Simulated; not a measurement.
# Ca: other elements on the same sites, part 4 of 4

Aim: put other elements on the sites of Ca (Ca → Zn; Ca → Be), relax each crystal within the symmetry of the start, and see how size, gap and stability follow.

DFT PBE, scalar-relativistic, plane waves, PAW. Earlier steps stand in the parts before.

### 11 Can this result be trusted?

This run ends as converged, with warnings (seeded moment not kept). Its log warns: «the starting moments were not kept: the SCF closed with an absolute magnetisation of 1.2e-6 μB, where they sum to 15 μB in size (4 sites) ...»

In the input, magnetization.spin_polarized is true; magnetization.initial_magnetization is 15. What could go wrong: unrealistic starting moment. The run ends with a total moment of 0.00 μB. Here it did no harm, as the sound run's energy shows (within 1 meV an atom).

To undo it: delete magnetization.spin_polarized and magnetization.initial_magnetization (the default then holds).

| run | ending | energy change | pressure (GPa) | gap (eV) | force (eV/Å) | cycles | time |
| --- | --- | --- | --- | --- | --- | --- | --- |
| step 9 | converged | 0 | 0.0 | 0.00 | 0.00 | - | 9.2 s |
| altered | converged | 0.0 meV/atom | 0.0 | 0.00 | 0.00 | 15 | 15 s |

With the changed spin polarisation the energy stays within 0.5 meV/atom: no moment survives, so both runs end on the same non-magnetic state.

### 12 Comparison

| swap | formula | volume (Å³/atom) | a (Å) | b (Å) | c (Å) | gap (eV) | space group | moment (μB/cell) |
| --- | --- | --- | --- | --- | --- | --- | --- | --- |
| none | Ca | 42.23 | 3.902 | 3.902 | 12.809 | metal | P6_3/mmc (194) | 0.00 |
| Ca → Ba | Ba | 64.47 | 4.496 | 4.496 | 14.733 | metal | P6_3/mmc (194) | 0.00 |
| Ca → Fe | Fe | 12.05 | 2.535 | 2.535 | 8.661 | metal | P6_3/mmc (194) | 10.34 |
| Ca → Zn | Zn | 15.06 | 2.735 | 2.735 | 9.299 | metal | P6_3/mmc (194) | 0.00 |
| Ca → Be | Be | 7.90 | 2.255 | 2.255 | 7.179 | metal | P6_3/mmc (194) | 0.00 |

Lengths are those of the computed cell. Rows of earlier swaps come from the sessions before.

### 13 Summary of results

What follows sums up all 4 parts.

| quantity | value |
| --- | --- |
| Ca → Zn (Zn) | 15.06 Å³/atom, gap none (metal) |
| Ca → Be (Be) | 7.90 Å³/atom, gap none (metal) |
| step 10, run with spin_polarized true, initial_magnetization 15 (against step 9) | converged, 15 SCF cycles |

In words: The volume per atom runs from -81.3 % (Be) to +52.7 % (Ba) against the relaxed parent. Some of these crystals carry a moment and others none. All of them are metals at this level.

Cost: 12 timed runs behind this (inputs of 4 atoms) needed 0.41 s to 3.6 min of wall time each (median 17 s), on one thread of Arm Neoverse V2 or Intel Xeon 6975P-C (Granite Rapids). Among them: PBE single point (2 runs), 0.41 to 1.7 s each; PBE cell relaxation (7 runs), 7.8 s to 3.6 min each. Launch command: `dft run input.yaml --threads 1 --pin off --max-ram 2560MiB --backend cpu --events-out ev --progress --plain --runs-dir out`. This isn't a like-for-like benchmark. The hosts were shared with other jobs. The program was a development build.
